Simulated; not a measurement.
RuRh: the effect of functional

Crystal: RuRh.

```
Rh Ru
1.0
     2.65411    0.00000    0.00000
    -1.32705    2.29852    0.00000
     0.00000    0.00000    4.21062
Rh Ru
1 1
Direct
  0.66667 0.33333 0.00000
  0.00000 0.00000 0.50000
```

The cell comes from a database or a generator and needn't be the stable form of this composition.

The cell isn't the ideal one: volume scaled by 0.94.

Alike in all runs:

| Property | Result |
| --- | --- |
| Program | unnamed code |
| Task | single point |
| Potentials or basis | built-in PAW |
| k mesh | 11 × 11 × 6 |
| Occupations | fermi-dirac, width 0.05 eV |
| Spin | no spin polarisation |

**Question.** One run gave: pressure 15.4 GPa. Which functional did it use?
A. LDA
B. r2SCAN
C. PBEsol

**Answer.** C.

```csv
functional,cutoff,pressure (GPa)
LDA,420 eV (not typed: the program's choice for these potentials),8.6
PBEsol,420 eV (not typed: the program's choice for these potentials),15.4
r2SCAN,500 eV (not typed: the program's choice for these potentials),20.4
```

Caveats: the PAW data sets come from PBE, with cores solved anew for the run's functional, which leaves a small shift of forces and pressure.

Runs at the PBE level aren't shown here.

Wall-clock times with 2 atoms in the input: LDA single point, 2.6 s; PBEsol single point, 2.6 s; r2SCAN single point, 9.6 s. They ran on one thread of Intel Xeon at 2.3 GHz. Each time covers all that its run computed. The hosts were shared, so the times are rough. The program was a development build.
